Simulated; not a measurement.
# ScB (singlet): inputs that go wrong at distance Sc1–B2 = 3.644 Å

2 inputs are run for ScB (singlet) as typed; the log has to tell whether the result can be used and what must change.

Program: an electronic-structure code, Gaussian basis. Level of theory: the settings change from run to run. These are calculated values, not measurements.

53 further runs of the same task are left out: 33 for a known fault of the program, 20 that didn't finish. Runs told in other sessions of the task aren't counted.

### 1 The geometry

The geometry derives from a PBE0/def2-TZVP stationary point (not a proven minimum). One bond is set to the value named and the two fragments are kept rigid.

2 atoms, charge 0, spin multiplicity 1.

Atoms are counted from 1 here; the program's logs count them from 0.

No contacts short enough for the rule that draws bonds.

### 2 Input 1

The input, in.yaml:

```yaml
crystal:
  periodic: [false, false, false]
  atoms:
    - {symbol: Sc, position_ang: [0.000000, 0.000000, 0.000000]}
    - {symbol: B, position_ang: [0.000000, 0.000000, 3.644000]}
basis:
  gaussian: {orbitals: "6-31G*"}
correlation: {method: fic_mrcisd_q, electrons: outside_noble_gas, active_space: {window: {electrons: 40, orbitals: 30}}}
scf: {lower_state_search: off}
```

Started as:

```
$ dft run in.yaml --threads 1 --pin off --events-out ev --progress --plain --max-ram 2393MiB
```

What it wrote:

```text
Functional definition: HF
  name "HF"
  cite "Fock, Z. Phys. 61, 126 (1930) doi:10.1007/BF01340294"
  parent pbe
  exchange = exact_x
  correlation = 0
these checks for a lower state are left out or cut short: stability, starts, cluster_reference, orbital_swaps, neighbouring_geometries, increment
501 factors; integrals over basis functions are off by at most 7.7e-4 eV
mean field evaluation 1: about -21334.5375 eV, gradient 1.5e1 eV
mean field evaluation 2: about -21334.5569 eV, gradient 1.5e1 eV
mean field evaluation 4: about -21336.3804 eV, gradient 2.2e0 eV
mean field evaluation 8: about -21336.5592 eV, gradient 1.0e0 eV
mean field evaluation 16: about -21336.6086 eV, gradient 2.1e-6 eV
mean field -21336.60859768 eV, -784.1059034918 hartree, gradient 2.1e-6 eV, S^2 0.000000; 0 other end points of the search recorded, 0 dependent functions left out
reference -21336.60859768 eV, -784.1059034918 hartree; 13, 13 occupied and 38, 38 virtual orbitals, 501 factors
Error: 40 electrons in 30 orbitals form no window around the highest filled level of the reference
```

It took 0.42 s on 1 thread of Arm Neoverse V1, shared host.

Diagnosis: The run stopped with an error. The active window can't be built from these electrons and orbitals. Fix: choose counts that fit the spin, the electrons and the basis.

### 3 Input 2

The input, in.yaml:

```yaml
crystal:
  periodic: [false, false, false]
  atoms:
    - {symbol: Sc, position_ang: [0.000000, 0.000000, 0.000000]}
    - {symbol: B, position_ang: [0.000000, 0.000000, 3.644000]}
basis:
  gaussian: {orbitals: STO-3G}
correlation: {method: sc_nevpt2, electrons: outside_noble_gas, active_space: {window: {electrons: 2, orbitals: 2}}}
accuracy: high
magnetization: {spin_polarized: true, initial_magnetization: 0}
```

The command is unchanged.

What it wrote:

```text
Error: invalid value for `correlation.active_space`: it starts from restricted Hartree–Fock orbitals; set hamiltonian.xc: hf without magnetization.spin_polarized
```

Run time: 0.03 s. Hardware: 1 thread of Arm Neoverse V1, shared host.

**Diagnosis.** The run was refused. An active space is asked on unrestricted orbitals. To mend it, drop spin_polarized: true.

### 4 How the runs ended

```csv
input,level,ended,cause,time
1,"MRCISD+Q(40,30)/6-31G*",stopped by an error,the active window can't be built from these electrons and orbitals,0.42 s
2,"NEVPT2(2,2)/STO-3G",refused,an active space is asked on unrestricted orbitals,0.03 s
```

1 stopped by an error, 1 refused.
